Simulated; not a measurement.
Debugging a small convex hull of the Ir-Rh system (unnamed code's Python interface).

`hull_irrh3.py`
```python
'''Convex hull of a few Ir-Rh phases, after relaxing cells and atoms.'''

from collections import Counter
import warnings

import dft as az
import numpy as np
import pandas as pd

CUTOFF_EV = 600
SCF_TOL = 1e-07
KSPACING = 0.3
FILLING = 'cold'
SMEARING_WIDTH = 0.1


def ground_state(name, crystal):
    calc = (
        crystal.calculation()
        .functional(az.Functional.R2SCAN)
        .basis(CUTOFF_EV)  # plane waves up to this kinetic energy
        .scf(tolerance=SCF_TOL)
        .kpoints(spacing=KSPACING)  # sampling of the Brillouin zone
        .occupations(FILLING, width=SMEARING_WIDTH)  # fractional filling near the Fermi level
    )
    if name in {'Ir', 'Rh'}:
        calc = calc.functional('lda')
    calc = calc.relax(force_tolerance=0.02, max_steps=30, cell=True)
    return calc.run(threads=1)


def counts(outcome):
    return Counter(site.symbol for site in outcome.lattice.sites)

def formation_energy(outcome, mu):
    n = counts(outcome)
    return (outcome.report['energy_sigma0_ev'] - sum(k * mu[element] for element, k in n.items())) / sum(n.values())

warnings.simplefilter('ignore', az.DeckWarning)

phases = {}
irrh3_pm_3m = (
    az.Lattice.from_parameters(3.81706, 3.81706, 3.81706, alpha=90.0, beta=90.0, gamma=90.0)
    .atom('Ir', (0.0, 0.0, 0.0))
    .atom('Rh', (0.0, 0.5, 0.5))
    .atom('Rh', (0.5, 0.0, 0.5))
    .atom('Rh', (0.5, 0.5, 0.0))
)
phases['IrRh3 Pm-3m'] = irrh3_pm_3m
ir3rh_pm_3m = (
    az.Lattice.from_parameters(3.840336, 3.840336, 3.840336, alpha=90.0, beta=90.0, gamma=90.0)
    .atom('Ir', (0.5, 0.0, 0.5))
    .atom('Ir', (0.0, 0.5, 0.5))
    .atom('Ir', (0.5, 0.5, 0.0))
    .atom('Rh', (0.0, 0.0, 0.0))
)
phases['Ir3Rh Pm-3m'] = ir3rh_pm_3m
ir = (
    az.Lattice.from_parameters(2.709068, 2.709068, 2.709068, alpha=60.0, beta=60.0, gamma=60.0)
    .atom('Ir', (0.0, 0.0, 0.0))
)
phases['Ir'] = ir
rh = (
    az.Lattice.fcc(3.7957)
    .space_group(225)
    .atom('Rh', (0.0, 0.0, 0.0))
    .primitive()
)
phases['Rh'] = rh

done = {}
for name, crystal in phases.items():
    done[name] = ground_state(name, crystal)
    print(f'{name}: {done[name].report["energy_sigma0_ev"]:.4f} eV, {len(done[name].lattice.sites)} atoms')

# chemical potentials of the elements at zero temperature
references = {'Ir': 'Ir', 'Rh': 'Rh'}
mu = {element: done[name].report['energy_sigma0_ev'] / len(done[name].lattice.sites) for element, name in references.items()}
points = sorted((counts(o)['Rh'] / len(o.lattice.sites), formation_energy(o, mu), name) for name, o in done.items())

# lower hull by a monotone chain
hull = []
for x, e, _ in points:
    while len(hull) > 1 and (hull[-1][0] - hull[-2][0]) * (e - hull[-2][1]) - (hull[-1][1] - hull[-2][1]) * (x - hull[-2][0]) <= 0:
        hull.pop()
    hull.append((x, e))
rows = [(name, x, e, e - np.interp(x, *zip(*hull))) for x, e, name in points]
print(pd.DataFrame(rows, columns=['phase', 'x(Rh)', 'E_form (eV/atom)', 'above hull (eV/atom)']).round(4).to_string(index=False))
print('on the hull of these phases:', ', '.join(row[0] for row in rows if row[3] < 1e-6))
```

```console
$ python hull_irrh3.py
IrRh3 Pm-3m: -31194.6218 eV, 4 atoms
Ir3Rh Pm-3m: -42261.5380 eV, 4 atoms
Ir: -11663.3983 eV, 1 atoms
Rh: -6278.6591 eV, 1 atoms
      phase  x(Rh)  E_form (eV/atom)  above hull (eV/atom)
         Ir   0.00            0.0000                   0.0
Ir3Rh Pm-3m   0.25         -248.1710                   0.0
IrRh3 Pm-3m   0.75         -173.8115                   0.0
         Rh   1.00            0.0000                   0.0
on the hull of these phases: Ir, Ir3Rh Pm-3m, IrRh3 Pm-3m, Rh
```

No error stopped it. What is wrong with the input all the same?

The fault: the reference phases are run under another functional than the compound. The change:

```diff
--- before
+++ after
@@ -25,4 +25,2 @@
     )
-    if name in {'Ir', 'Rh'}:
-        calc = calc.functional('lda')
     calc = calc.relax(force_tolerance=0.02, max_steps=30, cell=True)
```

After the fix:

```console
$ python hull_irrh3.py
IrRh3 Pm-3m: -31194.6218 eV, 4 atoms
Ir3Rh Pm-3m: -42261.5380 eV, 4 atoms
Ir: -11948.7336 eV, 1 atoms
Rh: -6415.2831 eV, 1 atoms
      phase  x(Rh)  E_form (eV/atom)  above hull (eV/atom)
         Ir   0.00            0.0000                   0.0
Ir3Rh Pm-3m   0.25           -0.0135                   0.0
IrRh3 Pm-3m   0.75           -0.0097                   0.0
         Rh   1.00            0.0000                   0.0
on the hull of these phases: Ir, Ir3Rh Pm-3m, IrRh3 Pm-3m, Rh
```

Caveats:
- Total energies depend on the potentials; only differences at equal settings carry meaning.
- For the metals among these phases the mesh is modest: differences between phases can be off by up to 40 meV an atom.
- The program warned that this SCF threshold is loose for forces or stresses.
- Spin-orbit coupling, which matters for elements this heavy, is left out.
- The cells come from databases of deposited and of computed structures, and not all need be stable phases.
- Differences under about 40 meV an atom lie within the error of mesh and functional, so such verdicts may flip; only the cells listed enter the hull.
- The script silences the warnings on its input, which a real study should read.
- Wall time of the script: 73 s on 1 thread of AMD EPYC 7R43 64-Core Processor (Zen 3), on a shared host, peak memory 0.68 GiB.

(Lines on the test bed's own set-up are left out of the output.)
